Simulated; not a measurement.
# Ta3N: a trial structure relaxed, part 3 of 3

Where does Ta3N go from the start given, Cu3Pd type (P4/mmm, No. 123)?

DFT PBE, scalar-relativistic, plane waves, PAW. The steps go on from the part before.

**5. Relaxing cell and atoms (candidate A)**

Input file input.yaml:

```yaml
crystal:
  lattice:
    - [4.4192018976, 0.0, 0.0]
    - [0.0, 4.4192018976, 0.0]
    - [0.0, 0.0, 3.1831078003]
  atoms:
    - { symbol: Ta, position: [0.0, 0.5, 0.5] }
    - { symbol: Ta, position: [0.5, 0.0, 0.5] }
    - { symbol: Ta, position: [0.5, 0.5, 0.0] }
    - { symbol: "N", position: [0.0, 0.0, 0.0] }
basis:
  ecutwfc: 420
kpoints:
  mp_grid: { grid: [10, 10, 14] }
hamiltonian:
  xc: pbe
scf:
  occupations: { method: gaussian, width: 0.1 }
output:
  forces: true
  stress: true
  eigenvalues: true
relax:
  adjacent_minimum: "off"
  f_tol: 0.01
  max_steps: 80
  cell: { stress_tol: 0.05 }
```

On the command line:

```console
dft run input.yaml --threads 1 --pin off --max-ram 2560MiB --backend cpu --events-out ev --progress --plain --runs-dir out
```

What it wrote:

```text
Warning: RAYON_NUM_THREADS=1 ignored (pool sized by the plan → 1); use --threads N
Engine: dft, x86_64-unknown-linux-gnu
Pseudopotentials: kind: paw
Pseudopotential: Ta, paw, valence charge 13, recommended cutoff 420 eV (normal), Ta.paw
Pseudopotential: N, paw, valence charge 5, recommended cutoff 420 eV (normal), N.paw
Functional definition: PBE
  parameter kappa = 0.804
  parameter beta = 0.06672455060314922
  exchange = pbe_x(kappa = kappa, mu = beta*pi^2/3)
  correlation = pbe_c(beta = beta)
Crystal: 4 atoms, lattice volume = 62.164 Å³
Basis set: ecut = 420 eV, 1227 PW (Γ), exchange–correlation on 60×60×48 points (8 copies of the dense FFT grid, shifted against one another)
Bands: 27, of which v1, the nominal top of the filled ones, is band 22 counted from 1 (21 counted from 0)
Symmetry: 16 space group operations
Space group: P4/mmm (ITA 123), of the structure as read, at distance tolerance 4.0e-5 Å
k-points: 168 of 1400
Non-local potential: Ta, projectors of the file, l = 0: 3, l = 1: 2, l = 2: 2, l = 3: 1
Non-local potential: N, projectors of the file, l = 0: 2, l = 1: 2, l = 2: 1
PAW form: soft (Blöchl's): semilocal exchange-correlation on the pseudo side does not see the compensation charge
PAW one-centre angular grid: Ta, 590 points (default); XC on 64 Gauss nodes
PAW one-centre angular grid: N, 110 points (default); XC on 64 Gauss nodes
Initial density: superposition of atomic densities (neutral atoms: chi_scale 0, normalization atom), corrected by the library's trained network
Initial wavefunctions: pseudopotential atomic-orbital guess
Functional: x = pbe(κ = 0.804, μ = 0.2195149727645171), c = pbe(β = 0.06672455060314922)
SCF iter   1: F=—  HF=-30177.639770 eV  |F-HF|=—  |Δ(HF+E_count)|=         —  Δρ=8.40e-3  dr2=5.40e-2  ethr=1.77e-3  ⟨swp⟩=4.9  Hψ=19007  notcnv=0
preconditioner: auto → Kerker (q_TF=auto, 2.576 Å⁻¹)  [metal: Δε(μ)=0.014 eV  Ē_g=5.620 eV  σ=0.100 eV  W_gap=0.08  n_scr=18 (ndim 8)  ℏωp=21.1 eV  f_vac=0.000  D(μ)=2.87/eV (n_scr^D=30)]
SCF iter   2: F=—  HF=-30177.632689 eV  |F-HF|=—  |Δ(HF+E_count)|=   7.08e-3  Δρ=4.43e-3  dr2=1.61e-2  ethr=1.23e-4  ⟨swp⟩=1.0  Hψ=5881  notcnv=0  defer=1
SCF iter   3: F=—  HF=-30177.629489 eV  |F-HF|=—  |Δ(HF+E_count)|=   3.20e-3  Δρ=7.10e-4  dr2=5.72e-4  ethr=3.67e-5  ⟨swp⟩=2.1  Hψ=5579  notcnv=0  defer=1
SCF iter   4: F=—  HF=-30177.629359 eV  |F-HF|=—  |Δ(HF+E_count)|=   1.30e-4  Δρ=1.61e-4  dr2=2.12e-5  ethr=1.30e-6  ⟨swp⟩=2.0  Hψ=5852  notcnv=0  defer=1
SCF iter   5: F=—  HF=-30177.629343 eV  |F-HF|=—  |Δ(HF+E_count)|=   1.65e-5  Δρ=3.39e-5  dr2=7.51e-7  ethr=4.82e-8  ⟨swp⟩=2.0  Hψ=5953  notcnv=0  defer=1
SCF iter   6: F=-30177.629343 eV  HF=-30177.629343 eV  |F-HF|=1.94e-8  |Δ(HF+E_count)|=   3.74e-8  Δρ=7.93e-6  dr2=5.78e-8  ethr=2.27e-10  ⟨swp⟩=6.4  Hψ=19077  notcnv=0
SCF 1 converged in 6 iterations: F = -30177.629343 eV  dr2 = 5.78e-8
relax step   1: F+E_penalty+E_count = -30177.62934254 eV  Δ(F+E_penalty+E_count) = +0.000e0 eV  max|allowed force component| = 1.341e-29 eV/Å  Δτ_max = 0.0000 Å  P = -0.142 GPa  Ω = 62.164 Å³  (6 SCF iters, dr2 threshold 1.00e-7 eV, accepted)
Crystal: 4 atoms, lattice volume = 62.019 Å³
Initial density: handed on by an earlier stage of this run
Initial wavefunctions: those handed on with the density
iter 1 solved again at ethr=7.30e-7 eV; its pass at ethr=3.10e-3 eV (dr2=3.21e-4 eV) is discarded
SCF iter   1: F=—  HF=-30177.629513 eV  |F-HF|=—  |Δ(HF+E_count)|=         —  Δρ=4.36e-4  dr2=3.21e-4  ethr=7.30e-7  ⟨swp⟩=2.9  Hψ=23500  notcnv=0
preconditioner: auto → Kerker (q_TF=auto, 2.577 Å⁻¹)  [metal: Δε(μ)=0.007 eV  Ē_g=5.641 eV  σ=0.100 eV  W_gap=0.04  n_scr=18 (ndim 8)  ℏωp=21.1 eV  f_vac=0.000  D(μ)=2.95/eV (n_scr^D=30)]
SCF iter   2: F=—  HF=-30177.629478 eV  |F-HF|=—  |Δ(HF+E_count)|=   3.45e-5  Δρ=2.05e-4  dr2=9.13e-5  ethr=7.30e-7  ⟨swp⟩=1.1  Hψ=4567  notcnv=0
SCF iter   3: F=—  HF=-30177.629452 eV  |F-HF|=—  |Δ(HF+E_count)|=   2.66e-5  Δρ=4.99e-5  dr2=4.78e-6  ethr=2.07e-7  ⟨swp⟩=1.9  Hψ=5011  notcnv=0
SCF iter   4: F=—  HF=-30177.629449 eV  |F-HF|=—  |Δ(HF+E_count)|=   2.37e-6  Δρ=1.37e-5  dr2=1.14e-7  ethr=1.09e-8  ⟨swp⟩=2.0  Hψ=5549  notcnv=0
iter 5 did not close the SCF: its close was put off for the readings that it lacked (scf_convergence_deferred on its scf_iter line)
SCF iter   5: F=-30177.629449 eV  HF=-30177.629449 eV  |F-HF|=8.40e-10  |Δ(HF+E_count)|=   1.39e-8  Δρ=2.32e-6  dr2=3.74e-9  ethr=2.58e-10  ⟨swp⟩=2.0  Hψ=6135  notcnv=0
SCF iter   6: F=-30177.629449 eV  HF=-30177.629449 eV  |F-HF|=1.46e-10  |Δ(HF+E_count)|=  8.73e-11  Δρ=6.27e-7  dr2=3.32e-10  ethr=8.49e-12  ⟨swp⟩=2.1  Hψ=12926  notcnv=0
the search or the solves at the SCF's close seem to have found levels that the self-consistency loop had missed (the run counts 1). By its estimate they hold under 1e-12 electrons; where the run keeps them, the occupations were computed again with them
SCF 2 converged in 6 iterations: F = -30177.629449 eV  dr2 = 3.32e-10
relax step   2: F+E_penalty+E_count = -30177.62944947 eV  Δ(F+E_penalty+E_count) = -1.069e-4 eV  max|allowed force component| = 7.987e-30 eV/Å  Δτ_max = 0.0000 Å  P = +0.289 GPa  Ω = 62.019 Å³  energy of the carried Pulay correction = +1.769e-4 eV  (6 SCF iters, dr2 threshold 6.00e-8 eV, rejected (line search))
Crystal: 4 atoms, lattice volume = 62.116 Å³
iter 1 solved again at ethr=3.23e-7 eV; its pass at ethr=3.10e-3 eV (dr2=1.42e-4 eV) is discarded
SCF iter   1: F=—  HF=-30177.629460 eV  |F-HF|=—  |Δ(HF+E_count)|=         —  Δρ=2.90e-4  dr2=1.42e-4  ethr=3.23e-7  ⟨swp⟩=2.9  Hψ=23413  notcnv=0
preconditioner: auto → Kerker (q_TF=auto, 2.576 Å⁻¹)  [metal: Δε(μ)=0.005 eV  Ē_g=5.637 eV  σ=0.100 eV  W_gap=0.03  n_scr=18 (ndim 8)  ℏωp=21.1 eV  f_vac=0.000  D(μ)=2.96/eV (n_scr^D=30)]
SCF iter   2: F=—  HF=-30177.629446 eV  |F-HF|=—  |Δ(HF+E_count)|=   1.33e-5  Δρ=1.36e-4  dr2=4.01e-5  ethr=3.23e-7  ⟨swp⟩=1.1  Hψ=4572  notcnv=0
SCF iter   3: F=—  HF=-30177.629426 eV  |F-HF|=—  |Δ(HF+E_count)|=   2.03e-5  Δρ=3.30e-5  dr2=2.12e-6  ethr=9.12e-8  ⟨swp⟩=1.9  Hψ=4979  notcnv=0
SCF iter   4: F=—  HF=-30177.629423 eV  |F-HF|=—  |Δ(HF+E_count)|=   2.85e-6  Δρ=9.13e-6  dr2=4.93e-8  ethr=4.83e-9  ⟨swp⟩=2.0  Hψ=5550  notcnv=0
SCF iter   5: F=—  HF=-30177.629423 eV  |F-HF|=—  |Δ(HF+E_count)|=   5.94e-9  Δρ=1.59e-6  dr2=1.79e-9  ethr=1.12e-10  ⟨swp⟩=2.0  Hψ=6114  notcnv=0
SCF iter   6: F=—  HF=-30177.629423 eV  |F-HF|=—  |Δ(HF+E_count)|=  5.09e-11  Δρ=4.39e-7  dr2=1.58e-10  ethr=4.07e-12  ⟨swp⟩=2.0  Hψ=5942  notcnv=0
SCF iter   7: F=-30177.629423 eV  HF=-30177.629423 eV  |F-HF|=3.64e-12  |Δ(HF+E_count)|=  3.64e-12  Δρ=1.05e-7  dr2=7.96e-12  ethr=1.00e-12  ⟨swp⟩=4.3  Hψ=14519  notcnv=0
SCF 3 converged in 7 iterations: F = -30177.629423 eV  dr2 = 7.96e-12
relax step   3: F+E_penalty+E_count = -30177.62942333 eV  Δ(F+E_penalty+E_count) = -8.079e-5 eV  max|allowed force component| = 1.262e-29 eV/Å  Δτ_max = 0.0000 Å  P = +0.000 GPa  Ω = 62.116 Å³  energy of the carried Pulay correction = +5.855e-5 eV  (7 SCF iters, accepted)
Initial wavefunctions: pseudopotential atomic-orbital guess (no wavefunctions were taken with the density)
iter 1 solved again at ethr=9.11e-9 eV; its pass at ethr=3.10e-3 eV (dr2=4.01e-6 eV) is discarded
SCF iter   1: F=—  HF=-30177.629364 eV  |F-HF|=—  |Δ(HF+E_count)|=         —  Δρ=3.47e-6  dr2=1.87e-9  ethr=9.11e-9  ⟨swp⟩=3.7  Hψ=33193  notcnv=0
preconditioner: auto → Kerker (q_TF=auto, 2.576 Å⁻¹)  [metal: Δε(μ)=0.000 eV  Ē_g=5.635 eV  σ=0.100 eV  W_gap=0.00  n_scr=18 (ndim 8)  ℏωp=21.1 eV  f_vac=0.000  D(μ)=2.95/eV (n_scr^D=30)]
SCF iter   2: F=—  HF=-30177.629352 eV  |F-HF|=—  |Δ(HF+E_count)|=   1.21e-5  Δρ=1.80e-6  dr2=2.59e-10  ethr=4.26e-12  ⟨swp⟩=3.0  Hψ=9175  notcnv=0
iter 3 did not close the SCF: its close was put off for the readings that it lacked (scf_convergence_deferred on its scf_iter line)
SCF iter   3: F=-30177.629352 eV  HF=-30177.629352 eV  |F-HF|=6.91e-11  |Δ(HF+E_count)|=  6.40e-10  Δρ=5.61e-7  dr2=3.41e-11  ethr=1.00e-12  ⟨swp⟩=2.0  Hψ=5504  notcnv=0
iter 4 did not close the SCF: its close was put off for the readings that it lacked (scf_convergence_deferred on its scf_iter line)
SCF iter   4: F=-30177.629352 eV  HF=-30177.629352 eV  |F-HF|=2.55e-11  |Δ(HF+E_count)|=  6.18e-11  Δρ=8.14e-8  dr2=1.42e-12  ethr=1.00e-12  ⟨swp⟩=1.0  Hψ=4536  notcnv=0
iter 5 did not close the SCF: its close was put off for the readings that it lacked (scf_convergence_deferred on its scf_iter line)
SCF iter   5: F=-30177.629352 eV  HF=-30177.629352 eV  |F-HF|=1.46e-11  |Δ(HF+E_count)|=  2.55e-11  Δρ=1.85e-8  dr2=1.25e-13  ethr=1.00e-12  ⟨swp⟩=1.0  Hψ=4536  notcnv=0
iter 6 did not close the SCF: its close was put off for the readings that it lacked (scf_convergence_deferred on its scf_iter line)
SCF iter   6: F=-30177.629352 eV  HF=-30177.629352 eV  |F-HF|=3.64e-12  |Δ(HF+E_count)|=  7.28e-12  Δρ=3.70e-9  dr2=8.48e-15  ethr=1.00e-12  ⟨swp⟩=1.0  Hψ=4536  notcnv=0
SCF iter   7: F=-30177.629352 eV  HF=-30177.629352 eV  |F-HF|=2.18e-11  |Δ(HF+E_count)|=  1.46e-11  Δρ=8.36e-10  dr2=5.12e-16  ethr=1.00e-12  ⟨swp⟩=1.1  Hψ=9759  notcnv=0
SCF 4 converged in 7 iterations: F = -30177.629352 eV  dr2 = 5.12e-16
relax step   4: F+E_penalty+E_count = -30177.62935210 eV  Δ(F+E_penalty+E_count) = +7.123e-5 eV  max|allowed force component| = 1.095e-29 eV/Å  Δτ_max = 0.0000 Å  P = -0.001 GPa  Ω = 62.116 Å³  stress off target by 2.06e-3 GPa  SCF on the basis re-selected at this cell (its energy is not comparable with the rows above)  (7 SCF iters)
basis re-selected at this cell: Δ(F+E_penalty+E_count) = +7.123e-5 eV, ΔP = -0.001 GPa vs the last step (what re-selecting the basis moved, of the pressure what is left beyond the Pulay correction that the steps carried, after the strain that the cell walked since its last selection, with what the two solves' SCF thresholds leave and, on support functions, any second-order correction that the steps lacked; it is no measure of the basis error at this ecutwfc). This SCF's stress stands 2.06e-3 GPa from its target on what of the cell is left free (relax.cell.stress_tol is 5.00e-2 GPa) and its largest allowed force component is 1.09e-29 eV/Å (relax.f_tol is 1.00e-2 eV/Å): within both
SCF converged after 7 iterations
Free energy (F): -30177.629352 eV
Harris-Foulkes:  -30177.629352 eV  (|F-HF|=2.18e-11)
Internal energy: -30177.614591 eV  (E = F + TS)
E sigma→0 (E₀):  -30177.621971 eV
Entropy (-TS):   -0.014761 eV (-3.690 meV/atom)
Fermi energy:    17.848626 eV
--- Per-component energies (eV) ---
  E_band       = -319.021074
  E_kinetic    = 1222.020306
  E_local      = -1896.222841  (includes V_loc(G=0)·N_el)
  E_nonlocal   = 92.920758
  E_hartree    = 652.786058
  E_xc         = -713.893372
  E_vxc        = -686.473211  (∫ρ·V_xc dr)
  E_paw        = -25316.220747  (= ΣΔE_a)
  E_vpaw       = -356.838785  (= ΣTr[D̂ρ^β])
  E_aug_tail   = 0.000582  (compensation charges beyond the density's cutoff)
  E_ewald      = -4219.005335
  E_smearing   = -0.014761  (= −TS)
  E_closure    = 0.000000  (closes the sum)
  Σ components = -30177.629352   (vs F -30177.629352, Δ=0.00e0)
--- Forces (eV/Å), atoms counted from 1 ---
  atom   1  Ta     0.00000000     0.00000000     0.00000000
  atom   2  Ta     0.00000000    -0.00000000     0.00000000
  atom   3  Ta     0.00000000    -0.00000000     0.00000000
  atom   4  N      0.00000000     0.00000000     0.00000000
  max |Σ_I F_I| component: 5.72e-29 eV/Å
--- Stress (GPa, compression-positive) ---
       -0.002060       0.000000       0.000000
        0.000000      -0.002060       0.000000
        0.000000       0.000000       0.000544
  P = ⅓ Tr σ = -0.0012 GPa (-0.012 kbar)
--- Band table (eV; the first three rows and the last of 168) ---
  k-point 0: bands = ["-50.2258", "-50.1775", "-49.1558", "-17.2103", "-17.2103", "-16.7761", "-16.7761", "-16.7542", "-16.5134", "-15.4206", "-15.3968", "-15.3968", "3.2802", "10.9103", "13.5933", "13.8444", "14.0253", "14.4881", "14.4881", "16.0570", "16.0570", "16.2320", "17.2215", "19.7984", "20.3409", "20.3409", "22.1694"]
  k-point 1: bands = ["-50.2244", "-50.1769", "-49.1560", "-17.1972", "-17.1972", "-16.7709", "-16.7709", "-16.7622", "-16.5285", "-15.4465", "-15.4146", "-15.4146", "3.3228", "11.0320", "13.7370", "13.9629", "14.0834", "14.3947", "14.3947", "15.6233", "16.1061", "16.1061", "17.8268", "19.8590", "20.3770", "20.3770", "22.0097"]
  k-point 2: bands = ["-50.2206", "-50.1751", "-49.1564", "-17.1602", "-17.1602", "-16.7840", "-16.7545", "-16.7545", "-16.5704", "-15.5193", "-15.4666", "-15.4666", "3.4443", "11.3782", "14.1564", "14.1624", "14.1624", "14.2323", "14.2557", "14.8246", "16.2220", "16.2220", "18.6956", "20.0372", "20.4616", "20.4616", "21.5645"]
  k-point 167: bands = ["-50.1812", "-50.1812", "-49.1591", "-17.3212", "-17.1496", "-17.1496", "-17.0920", "-16.7193", "-16.3629", "-15.5422", "-15.5422", "-15.3053", "3.9746", "13.1993", "13.1993", "13.4919", "13.7105", "14.5795", "14.5795", "15.3577", "16.3578", "17.8424", "17.8424", "19.2100", "19.9067", "22.4794", "22.4794"]
--- Relaxed structure (3 steps of the walk, 2 accepted, 1 SCFs on fresh bases) ---
  F+E_penalty+E_count = -30177.62935210 eV   max|allowed force component| = 1.095e-29 eV/Å   (the final SCF, on the basis selected at the relaxed cell)
  cell:  # Å, volume = 62.1160 Å³
    - [4.417780834828732, 0.0, 0.0]
    - [0.0, 4.417780834828732, 0.0]
    - [0.0, 0.0, 3.182697841488484]
  atoms:
    - { symbol: Ta, position: [2.4937216706355683e-40, 0.5, 0.5] }
    - { symbol: Ta, position: [0.5, -2.0781013921963071e-41, 0.5] }
    - { symbol: Ta, position: [0.5, 0.5, 0.0] }
    - { symbol: N, position: [2.4937216706355683e-40, -2.0781013921963071e-41, 0.0] }
```

It took 30 s on 1 thread of Intel Xeon 6975P-C (Granite Rapids), shared host; peak memory 0.55 GiB.

Relaxation path:

| step | E - E(step 1) (eV/cell) | largest force component (eV/Å) | pressure (GPa) | volume (Å³) |
| --- | --- | --- | --- | --- |
| 1 | 0.0000 | 0.0000 | -0.14 | 62.16 |
| 2 | -0.0001 | 0.0000 | 0.29 | 62.02 |
| 3 | -0.0001 | 0.0000 | 0.00 | 62.12 |
| 4 | 0.0000 | 0.0000 | 0.00 | 62.12 |

Step 1 is the start. Step 4 repeats the geometry before it on a plane-wave basis chosen anew for that cell, so its energy need not be comparable with the rows above. Step 2 was tried and not accepted.

|  | before | after | change |
| --- | --- | --- | --- |
| a (Å) | 4.419 | 4.418 | 0.0 % |
| b (Å) | 4.419 | 4.418 | 0.0 % |
| c (Å) | 3.183 | 3.183 | 0.0 % |
| volume (Å³/atom) | 15.54 | 15.53 | -0.1 % |
| shortest distance (Å) | 2.723 | 2.722 | 0.0 % |
| space group (0.01 Å) | P4/mmm | P4/mmm | same |

The run keeps the 16 symmetry operations of the start, so it could not have lowered the symmetry.

**6. What came out**

The summary covers parts 1 to 3.

Formation energies count from the elements, computed with the same settings in runs not shown here.

Rows marked E are candidates relaxed earlier by the same steps.

```
candidate                                                             start  space group at the end  atoms  volume (Å³/atom)  energy above the lowest (meV/atom)  gap on the mesh (eV)  formation energy (eV/atom)
       E1  structure listed in a database for this formula (P-3m1, No. 164)                   P-3m1      4             14.94                                 0.0                  0.00                      -0.454
        A                                      Cu3Pd type (P4/mmm, No. 123)                  P4/mmm      4             15.53                              1239.3                  0.00                      +0.786
       E2                                Cu3Au (L1_2) type (Pm-3m, No. 221)                   Pm-3m      4             15.58                              1466.2                  0.00                      +1.013
```

What this shows: E1 (P-3m1) is lowest, 1239 meV/atom under A. Other structures, not tried here, may lie lower. With -0.45 eV/atom the lowest lies under the elements, which doesn't yet make it stable against other compounds of them. Spin-orbit coupling is left out for Ta.
